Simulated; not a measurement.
# BiTe: moving one atom along a line and further scans

This session takes BiTe and sets out to measure how stiffly atom 5 (Te) is held and measure how stiffly every Bi atom is held.

Program: an electronic-structure code. Level of theory: DFT PBE, scalar-relativistic, plane waves, PAW. These are calculated values, not measurements.

4 further runs of the same task are left out: 4 set aside as unsound or not needed.

## (1) The starting structure

Symmetry: Fm-3m, No. 225, cubic system. The conventional cell has a = 6.502 Å, b = 6.502 Å, c = 6.502 Å, α = 90.00°, β = 90.00°, γ = 90.00°. Bi (site symmetry m-3m) is surrounded by 6 Te at 3.25 Å. Around Te (site symmetry m-3m) lie 6 Bi at 3.25 Å.

As a file:

```
CELL_PARAMETERS angstrom
6.50239 0.00000 0.00000
0.00000 -6.50239 0.00000
0.00000 0.00000 -6.50239
ATOMIC_POSITIONS crystal
Bi 0.00000 0.00000 0.00000
Bi 0.50000 0.50000 0.00000
Bi 0.50000 0.00000 0.50000
Bi 0.00000 0.50000 0.50000
Te 0.50000 0.00000 0.00000
Te 0.00000 0.50000 0.00000
Te 0.00000 0.00000 0.50000
Te 0.50000 0.50000 0.50000
```

It is built from the cell relaxed beforehand with the same method (34.37 Å³/atom).

## (2) The undisturbed cell

Contents of input.yaml:

```yaml
crystal:
  lattice:
    - [6.5023883237, 0.0, 0.0]
    - [0.0, -6.5023883237, 0.0]
    - [0.0, 0.0, -6.5023883237]
  atoms:
    - { symbol: Bi, position: [0.0, 1.0, 1.0] }
    - { symbol: Bi, position: [0.5, 0.5, 1.0] }
    - { symbol: Bi, position: [0.5, 1.0, 0.5] }
    - { symbol: Bi, position: [0.0, 0.5, 0.5] }
    - { symbol: Te, position: [0.5, 0.0, 0.0] }
    - { symbol: Te, position: [0.0, 0.5, 0.0] }
    - { symbol: Te, position: [0.0, 0.0, 0.5] }
    - { symbol: Te, position: [0.5, 0.5, 0.5] }
basis:
  ecutwfc: 420
kpoints:
  mp_grid: { grid: [10, 10, 10] }
hamiltonian:
  xc: pbe
scf:
  occupations: { method: gaussian, width: 0.15 }
output:
  forces: true
  stress: true
  eigenvalues: true
  write_density: true
  write_potential: true
  elf: true
  volumetric_format: npy
```

On the command line:

```console
$ dft run input.yaml --threads 1 --pin off --max-ram 2560MiB --backend cpu --events-out ev --progress --plain --runs-dir out
```

Output (excerpt; [...] marks lines left out):

```text
Warning: RAYON_NUM_THREADS=1 ignored (pool sized by the plan → 1); use --threads N
[...]
Pseudopotentials: kind: paw
Pseudopotential: Bi, paw, valence charge 15, recommended cutoff 420 eV (normal), Bi.paw
Pseudopotential: Te, paw, valence charge 16, recommended cutoff 420 eV (normal), Te.paw
Functional definition: PBE
[...]
Crystal: 8 atoms, lattice volume = 274.928 Å³
Basis set: ecut = 420 eV, 5449 PW (Γ), exchange–correlation on 90×90×90 points (8 copies of the dense FFT grid, shifted against one another)
Bands: 75, of which v1, the nominal top of the filled ones, is band 62 counted from 1 (61 counted from 0)
Symmetry: 192 space group operations
Space group: Fm-3m (ITA 225), of the structure as read, at distance tolerance 6.5e-5 Å
k-points: 56 of 1000
[...]
SCF iter   1: F=—  HF=-77506.638639 eV  |F-HF|=—  |Δ(HF+E_count)|=         —  Δρ=1.04e-3  dr2=5.51e-3  ethr=1.77e-3  ⟨swp⟩=8.1  Hψ=17261  notcnv=0
[...]
SCF iter   7: F=-77506.633487 eV  HF=-77506.633487 eV  |F-HF|=2.87e-9  |Δ(HF+E_count)|=   4.26e-8  Δρ=1.25e-6  dr2=2.77e-9  ethr=8.06e-11  ⟨swp⟩=15.5  Hψ=35452  notcnv=0
[...]
SCF converged after 7 iterations
Free energy (F): -77506.633487 eV
[...]
E sigma→0 (E₀):  -77506.599946 eV
Entropy (-TS):   -0.067082 eV (-8.385 meV/atom)
Fermi energy:    9.611195 eV
[...]
--- Forces (eV/Å), atoms counted from 1 ---
  atom   1  Bi     0.00000000     0.00000000     0.00000000
  atom   2  Bi     0.00000000     0.00000000    -0.00000000
  atom   3  Bi     0.00000000     0.00000000     0.00000000
  atom   4  Bi     0.00000000     0.00000000    -0.00000000
  atom   5  Te     0.00000000    -0.00000000    -0.00000000
  atom   6  Te     0.00000000     0.00000000     0.00000000
  atom   7  Te     0.00000000     0.00000000     0.00000000
  atom   8  Te     0.00000000    -0.00000000    -0.00000000
[...]
--- Stress (GPa, compression-positive) ---
        0.040598      -0.000000       0.000000
       -0.000000       0.040598      -0.000000
       -0.000000       0.000000       0.040598
  P = ⅓ Tr σ = 0.0406 GPa (0.406 kbar)
--- Band table (eV; the first three rows and the last of 56) ---
[...]
```

It took 41 s on 1 thread of Intel Xeon 6975P-C (Granite Rapids), shared host; peak memory 1 GiB.

Density in a lattice plane of the grid's cell (edges 6.50 and 6.50 Å, at 0.000 of the third edge), which holds Bi and Te.

Ten even steps from ' ' (0.05 e/Å³) to '@' (16.91 e/Å³):
```
----..              ::==**==::              ..--
....                  ......                  ..
                                                
                                                
                                                
                                                
                                                
....                  ......                  ..
**++::              ::------::              ::++
@@##--              ::--==--::              --##
**++::              ::------::              ::++
....                  ......                  ..
                                                
                                                
                                                
                                                
                                                
....                  ......                  ..
----..              ::==**==::              ..--
====::              --##@@##--              ::==
```
Columns run along the first of these edges and rows up along the second, over one cell in 24 and 20 even steps from the bottom left corner. Atoms in the plane (fractional): Bi at (0.00, 0.00), Bi at (0.50, 0.50), Te at (0.50, 0.00), Te at (0.00, 0.50).

ELF in the same plane.

Values, 12 rows by 12 columns:
```
0.23 0.41 0.39 0.35 0.61 0.41 0.19 0.41 0.61 0.35 0.39 0.41
0.41 0.39 0.28 0.18 0.47 0.60 0.58 0.60 0.47 0.18 0.28 0.39
0.43 0.35 0.18 0.08 0.17 0.35 0.43 0.35 0.17 0.08 0.18 0.35
0.57 0.61 0.47 0.17 0.29 0.39 0.40 0.39 0.29 0.17 0.47 0.61
0.17 0.41 0.60 0.35 0.39 0.41 0.24 0.41 0.39 0.35 0.60 0.41
0.03 0.19 0.58 0.43 0.40 0.24 0.27 0.24 0.40 0.43 0.58 0.19
0.17 0.41 0.60 0.35 0.39 0.41 0.24 0.41 0.39 0.35 0.60 0.41
0.57 0.61 0.47 0.17 0.29 0.39 0.40 0.39 0.29 0.17 0.47 0.61
0.43 0.35 0.18 0.08 0.17 0.35 0.43 0.35 0.17 0.08 0.18 0.35
0.41 0.39 0.28 0.18 0.47 0.60 0.58 0.60 0.47 0.18 0.28 0.39
0.23 0.41 0.39 0.35 0.61 0.41 0.19 0.41 0.61 0.35 0.39 0.41
0.50 0.23 0.41 0.43 0.57 0.17 0.03 0.17 0.57 0.43 0.41 0.23
```
Columns run along the first of these edges and rows up along the second, over one cell in 12 and 12 even steps from the bottom left corner. Atoms in the plane (fractional): Bi at (0.00, 0.00), Bi at (0.50, 0.50), Te at (0.50, 0.00), Te at (0.00, 0.50).

Both are smooth fields of the valence electrons: close to the nuclei they are not physical.

Maxima of ELF outside the ion cores: 0.62 on the Te–Bi line, 1.3 Å from Te; 0.62 beside Te, off the lines to its neighbours, 1.3 Å from Te.

The cell is repeated 4 times, 8 atoms in all. Reference values: F = -77506.6335 eV; pressure 0.04 GPa; largest force 0.000 eV/Å; gap on the mesh none (metal).

## (3) Changing settings: mp_grid.shift [0.5, 0.5, 0.5], occupations.method tetrahedron, accuracy low, ecutwfc left out, width left out

input.yaml, as its differences from that of step 2:

```diff
@@ -14,6 +14,4 @@
     - { symbol: Te, position: [0.5, 0.5, 0.5] }
-basis:
-  ecutwfc: 420
 kpoints:
-  mp_grid: { grid: [10, 10, 10] }
+  mp_grid: { grid: [10, 10, 10], shift: [0.5, 0.5, 0.5] }
 hamiltonian:
@@ -21,10 +19,7 @@
 scf:
-  occupations: { method: gaussian, width: 0.15 }
+  occupations: { method: tetrahedron }
 output:
   forces: true
+  eigenvalues: true
   stress: true
-  eigenvalues: true
-  write_density: true
-  write_potential: true
-  elf: true
-  volumetric_format: npy
+accuracy: low
```

On the command line:

```console
$ dft run input.yaml --threads 1 --pin off --max-ram 2560MiB --backend cpu --events-out ev --progress --plain --runs-dir out
```

Output (excerpt; [...] marks lines left out):

```text
Warning: output.forces, output.stress, relax.cell or npt_langevin: where a Kohn–Sham band that disperses or a degenerate level is filled in part under the method tetrahedron, the forces or the stress that this run publishes need not agree with its energy (scf.occupations.method in the [...]
Warning: RAYON_NUM_THREADS=1 ignored (pool sized by the plan → 1); use --threads N
[...]
[... 4 set-up lines as earlier in the session ...]
[...]
Crystal: 8 atoms, lattice volume = 274.928 Å³
Basis set: ecut = 420 eV, 5449 PW (Γ), exchange–correlation on 90×90×90 points (8 copies of the dense FFT grid, shifted against one another)
Bands: 75, of which v1, the nominal top of the filled ones, is band 62 counted from 1 (61 counted from 0)
[... 2 set-up lines as earlier in the session ...]
k-points: 35 of 1000
[...]
SCF converged after 7 iterations
Stability not checked: this state was not tested for a lower state beside it, because cold or Methfessel-Paxton smearing, or corrected tetrahedra, fill the levels in a way that the test cannot read (fill_not_monotonic; see scf.lower_state_search)
Free energy (F): -77506.607154 eV
[...]
E sigma→0 (E₀):  -77506.607154 eV
Entropy (-TS):   -0.000213 eV (-0.027 meV/atom)
Fermi energy:    9.639004 eV
[...]
--- Forces (eV/Å), atoms counted from 1 ---
  atom   1  Bi     0.00000000     0.00000000    -0.00000000
  atom   2  Bi     0.00000000     0.00000000     0.00000000
  atom   3  Bi     0.00000000     0.00000000     0.00000000
  atom   4  Bi     0.00000000     0.00000000    -0.00000000
  atom   5  Te     0.00000000     0.00000000    -0.00000000
  atom   6  Te     0.00000000     0.00000000    -0.00000000
  atom   7  Te     0.00000000     0.00000000    -0.00000000
  atom   8  Te     0.00000000     0.00000000     0.00000000
[...]
--- Stress (GPa, compression-positive) ---
       -0.006666       0.000000       0.000000
        0.000000      -0.006666       0.000000
        0.000000       0.000000      -0.006666
  P = ⅓ Tr σ = -0.0067 GPa (-0.067 kbar)
--- Band table (eV; the first three rows and the last of 35) ---
[...]
```

It took 19 s on 1 thread of Intel Xeon 6975P-C (Granite Rapids), shared host; peak memory 0.81 GiB.

| run | ending | energy change | pressure (GPa) | gap (eV) | force (eV/Å) | cycles | time |
| --- | --- | --- | --- | --- | --- | --- | --- |
| step 2 | converged | 0 | 0.0 | 0.00 | 0.00 | 7 | 41 s |
| variant | converged | -0.9 meV/atom (σ→0) | 0.0 | 0.00 | 0.00 | 7 | 19 s |

Changing the k-point mesh, smearing and accuracy level moves the energy by -0.9 meV/atom (σ→0 values). More than one kind of setting changed, and this run alone doesn't tell their shares apart.

## (4) Setting up moving one atom along a line

Atom 5 (Te) is moved by x along the Cartesian unit vector (0.707, -0.707, 0.000); the cell and all other atoms stay fixed. Forces below are components along that vector, summed over the moved atoms. In a periodic cell its images move with it.

## (5) x = -0.600 Å

input.yaml, as its differences from that of step 2:

```diff
@@ -10,3 +10,3 @@
     - { symbol: Bi, position: [0.0, 0.5, 0.5] }
-    - { symbol: Te, position: [0.5, 0.0, 0.0] }
+    - { symbol: Te, position: [0.434752579, -0.065247421, 0.0] }
     - { symbol: Te, position: [0.0, 0.5, 0.0] }
@@ -26,5 +26 @@
   eigenvalues: true
-  write_density: true
-  write_potential: true
-  elf: true
-  volumetric_format: npy
```

On the command line:

```console
$ dft run input.yaml --threads 1 --pin off --max-ram 2560MiB --backend cpu --events-out ev --progress --plain --runs-dir out
```

Output (excerpt; [...] marks lines left out):

```text
Warning: RAYON_NUM_THREADS=1 ignored (pool sized by the plan → 1); use --threads N
[...]
[... 4 set-up lines as earlier in the session ...]
[...]
Crystal: 8 atoms, lattice volume = 274.928 Å³
Basis set: ecut = 420 eV, 5449 PW (Γ), exchange–correlation on 90×90×90 points (8 copies of the dense FFT grid, shifted against one another)
Bands: 75, of which v1, the nominal top of the filled ones, is band 62 counted from 1 (61 counted from 0)
Symmetry: 4 space group operations
Space group: Amm2 (ITA 38), of the structure as read, at distance tolerance 6.5e-5 Å
k-points: 186 of 1000 (time reversal used)
[...]
SCF converged after 7 iterations
Free energy (F): -77506.339425 eV
[...]
E sigma→0 (E₀):  -77506.308798 eV
Entropy (-TS):   -0.061255 eV (-7.657 meV/atom)
Fermi energy:    9.653177 eV
[...]
--- Forces (eV/Å), atoms counted from 1 ---
  atom   1  Bi    -0.95944292     0.02466544     0.00000000
  atom   2  Bi    -0.02466544     0.95944292     0.00000000
  atom   3  Bi    -0.13037382     0.13037382     0.00000000
  atom   4  Bi    -0.07920934     0.07920934     0.00000000
  atom   5  Te     1.02350261    -1.02350261     0.00000000
  atom   6  Te    -0.01668018     0.01668018     0.00000000
  atom   7  Te     0.03321064    -0.15365251     0.00000000
  atom   8  Te     0.15365251    -0.03321064     0.00000000
[...]
--- Stress (GPa, compression-positive) ---
        1.836671       0.312197       0.000000
        0.312197       1.836671       0.000000
        0.000000       0.000000       0.342636
  P = ⅓ Tr σ = 1.3387 GPa (13.387 kbar)
--- Band table (eV; the first three rows and the last of 186) ---
[...]
```

Wall time 2.8 min (1 thread of Intel Xeon 6975P-C (Granite Rapids), shared host); peak memory 2.4 GiB.

## (6) x = 0.450 Å

input.yaml, as its differences from that of step 5:

```diff
@@ -10,3 +10,3 @@
     - { symbol: Bi, position: [0.0, 0.5, 0.5] }
-    - { symbol: Te, position: [0.434752579, -0.065247421, 0.0] }
+    - { symbol: Te, position: [0.5489355658, 0.0489355658, 0.0] }
     - { symbol: Te, position: [0.0, 0.5, 0.0] }
```

On the command line:

```console
$ dft run input.yaml --threads 1 --pin off --max-ram 2560MiB --backend cpu --events-out ev --progress --plain --runs-dir out
```

Output (excerpt; [...] marks lines left out):

```text
Warning: RAYON_NUM_THREADS=1 ignored (pool sized by the plan → 1); use --threads N
[...]
[... 4 set-up lines as earlier in the session ...]
[...]
Crystal: 8 atoms, lattice volume = 274.928 Å³
Basis set: ecut = 420 eV, 5449 PW (Γ), exchange–correlation on 90×90×90 points (8 copies of the dense FFT grid, shifted against one another)
Bands: 75, of which v1, the nominal top of the filled ones, is band 62 counted from 1 (61 counted from 0)
[... 2 set-up lines as earlier in the session ...]
k-points: 186 of 1000 (time reversal used)
[...]
SCF converged after 6 iterations
Free energy (F): -77506.504592 eV
[...]
E sigma→0 (E₀):  -77506.473915 eV
Entropy (-TS):   -0.061354 eV (-7.669 meV/atom)
Fermi energy:    9.646281 eV
[...]
--- Forces (eV/Å), atoms counted from 1 ---
  atom   1  Bi     0.54484871    -0.07053503     0.00000000
  atom   2  Bi     0.07053503    -0.54484871     0.00000000
  atom   3  Bi     0.10874279    -0.10874279     0.00000000
  atom   4  Bi     0.08067053    -0.08067053     0.00000000
  atom   5  Te    -0.56111963     0.56111963     0.00000000
  atom   6  Te    -0.03813461     0.03813461     0.00000000
  atom   7  Te    -0.05190268     0.15360428     0.00000000
  atom   8  Te    -0.15360428     0.05190268     0.00000000
[...]
--- Stress (GPa, compression-positive) ---
        1.038420       0.130094       0.000000
        0.130094       1.038420       0.000000
        0.000000       0.000000       0.244172
  P = ⅓ Tr σ = 0.7737 GPa (7.737 kbar)
--- Band table (eV; the first three rows and the last of 186) ---
[...]
```

Wall time 2.6 min (1 thread of Intel Xeon 6975P-C (Granite Rapids), shared host); peak memory 2.3 GiB.

## (7) x = -0.300 Å

input.yaml, as its differences from that of step 6:

```diff
@@ -10,3 +10,3 @@
     - { symbol: Bi, position: [0.0, 0.5, 0.5] }
-    - { symbol: Te, position: [0.5489355658, 0.0489355658, 0.0] }
+    - { symbol: Te, position: [0.4673762895, -0.0326237105, 0.0] }
     - { symbol: Te, position: [0.0, 0.5, 0.0] }
```

On the command line:

```console
$ dft run input.yaml --threads 1 --pin off --max-ram 2560MiB --backend cpu --events-out ev --progress --plain --runs-dir out
```

Output (excerpt; [...] marks lines left out):

```text
Warning: RAYON_NUM_THREADS=1 ignored (pool sized by the plan → 1); use --threads N
[...]
[... 4 set-up lines as earlier in the session ...]
[...]
Crystal: 8 atoms, lattice volume = 274.928 Å³
Basis set: ecut = 420 eV, 5449 PW (Γ), exchange–correlation on 90×90×90 points (8 copies of the dense FFT grid, shifted against one another)
Bands: 75, of which v1, the nominal top of the filled ones, is band 62 counted from 1 (61 counted from 0)
[... 2 set-up lines as earlier in the session ...]
k-points: 186 of 1000 (time reversal used)
[...]
SCF converged after 6 iterations
Free energy (F): -77506.589318 eV
[...]
E sigma→0 (E₀):  -77506.558043 eV
Entropy (-TS):   -0.062550 eV (-7.819 meV/atom)
Fermi energy:    9.632570 eV
[...]
--- Forces (eV/Å), atoms counted from 1 ---
  atom   1  Bi    -0.28339010     0.07300472     0.00000000
  atom   2  Bi    -0.07300472     0.28339010     0.00000000
  atom   3  Bi    -0.08362867     0.08362867     0.00000000
  atom   4  Bi    -0.07045926     0.07045926     0.00000000
  atom   5  Te     0.26176252    -0.26176252     0.00000000
  atom   6  Te     0.05704733    -0.05704733     0.00000000
  atom   7  Te     0.05873000    -0.13291510     0.00000000
  atom   8  Te     0.13291510    -0.05873000     0.00000000
[...]
--- Stress (GPa, compression-positive) ---
        0.480542       0.039677       0.000000
        0.039677       0.480542       0.000000
        0.000000       0.000000       0.133694
  P = ⅓ Tr σ = 0.3649 GPa (3.649 kbar)
--- Band table (eV; the first three rows and the last of 186) ---
[...]
```

It took 2.6 min on 1 thread of Intel Xeon 6975P-C (Granite Rapids), shared host; peak memory 2.4 GiB.

## (8) The scan collected

The scan, with free energies counted from the undisturbed cell:

| x (Å) | ΔE (meV/cell) | force on the moved atoms (eV/Å) | pressure (GPa) |
| --- | --- | --- | --- |
| -0.600 | 294.1 | 1.447 | 1.3 |
| -0.300 | 44.2 | 0.370 | 0.4 |
| 0.000 | 0.0 | 0.000 | 0.0 |
| 0.450 | 128.9 | -0.794 | 0.8 |

## (9) Zero of energy

Reference values: F = -19376.6584 eV; pressure 0.03 GPa; largest force 0.000 eV/Å; gap on the mesh none (metal). It was computed beforehand with the settings of the runs below.

## (10) Setting up shifting one sublattice

Every Bi atom is moved by x along the Cartesian unit vector (0.000, 0.000, -1.000); the cell and all other atoms stay fixed. Forces below are components along that vector, summed over the moved atoms.

## (11) Point x = -0.300 Å

Contents of input.yaml:

```yaml
crystal:
  lattice:
    - [0.0, 3.2511941619, 3.2511941619]
    - [3.2511941619, 0.0, 3.2511941619]
    - [3.2511941619, 3.2511941619, 0.0]
  atoms:
    - { symbol: Bi, position: [0.0461368939, 0.0461368939, -0.0461368939] }
    - { symbol: Te, position: [0.5, 0.5, 0.5] }
basis:
  ecutwfc: 420
kpoints:
  mp_grid: { grid: [16, 16, 16] }
hamiltonian:
  xc: pbe
scf:
  occupations: { method: gaussian, width: 0.15 }
output:
  forces: true
  stress: true
  eigenvalues: true
```

On the command line:

```console
$ dft run input.yaml --threads 1 --pin off --max-ram 2560MiB --backend cpu --events-out ev --progress --plain --runs-dir out
```

Output (excerpt; [...] marks lines left out):

```text
Warning: RAYON_NUM_THREADS=1 ignored (pool sized by the plan → 1); use --threads N
[...]
[... 4 set-up lines as earlier in the session ...]
[...]
Crystal: 2 atoms, lattice volume = 68.732 Å³
Basis set: ecut = 420 eV, 1363 PW (Γ), exchange–correlation on 64×64×64 points (8 copies of the dense FFT grid, shifted against one another)
Bands: 20, of which v1, the nominal top of the filled ones, is band 16 counted from 1 (15 counted from 0)
Symmetry: 8 space group operations
Space group: I4mm (ITA 107), of the structure as read, at distance tolerance 4.1e-5 Å
k-points: 349 of 4096 (time reversal used)
[...]
SCF iter   1: F=—  HF=-19376.549473 eV  |F-HF|=—  |Δ(HF+E_count)|=         —  Δρ=1.28e-3  dr2=1.92e-3  ethr=1.77e-3  ⟨swp⟩=6.1  Hψ=35269  notcnv=0
[...]
SCF iter   6: F=-19376.547637 eV  HF=-19376.547637 eV  |F-HF|=1.22e-8  |Δ(HF+E_count)|=   1.52e-7  Δρ=5.04e-6  dr2=1.61e-8  ethr=3.23e-10  ⟨swp⟩=8.7  Hψ=39303  notcnv=0
[...]
SCF converged after 6 iterations
Free energy (F): -19376.547637 eV
[...]
E sigma→0 (E₀):  -19376.539091 eV
Entropy (-TS):   -0.017093 eV (-8.547 meV/atom)
Fermi energy:    9.751727 eV
[...]
--- Forces (eV/Å), atoms counted from 1 ---
  atom   1  Bi     0.00000000     0.00000000    -0.78298441
  atom   2  Te     0.00000000     0.00000000     0.78296213
[...]
--- Stress (GPa, compression-positive) ---
        0.958646       0.000000       0.000000
        0.000000       0.958646       0.000000
        0.000000       0.000000       2.871376
  P = ⅓ Tr σ = 1.5962 GPa (15.962 kbar)
--- Band table (eV; the first three rows and the last of 349) ---
  k-point 0: bands = ["-27.6777", "-27.6657", "-27.6657", "-27.6447", "-27.6445", "-13.5645", "-13.5386", "-13.5386", "-13.5015", "-13.4998", "-3.9142", "1.4973", "6.8414", "7.1980", "7.1980", "11.3557", "11.3557", "11.9045", "14.3692", "14.6053"]
[...]
```

It took 21 s on 1 thread of Intel Xeon 6975P-C (Granite Rapids), shared host; peak memory 0.76 GiB.

(Continued in part 2 of 2.)
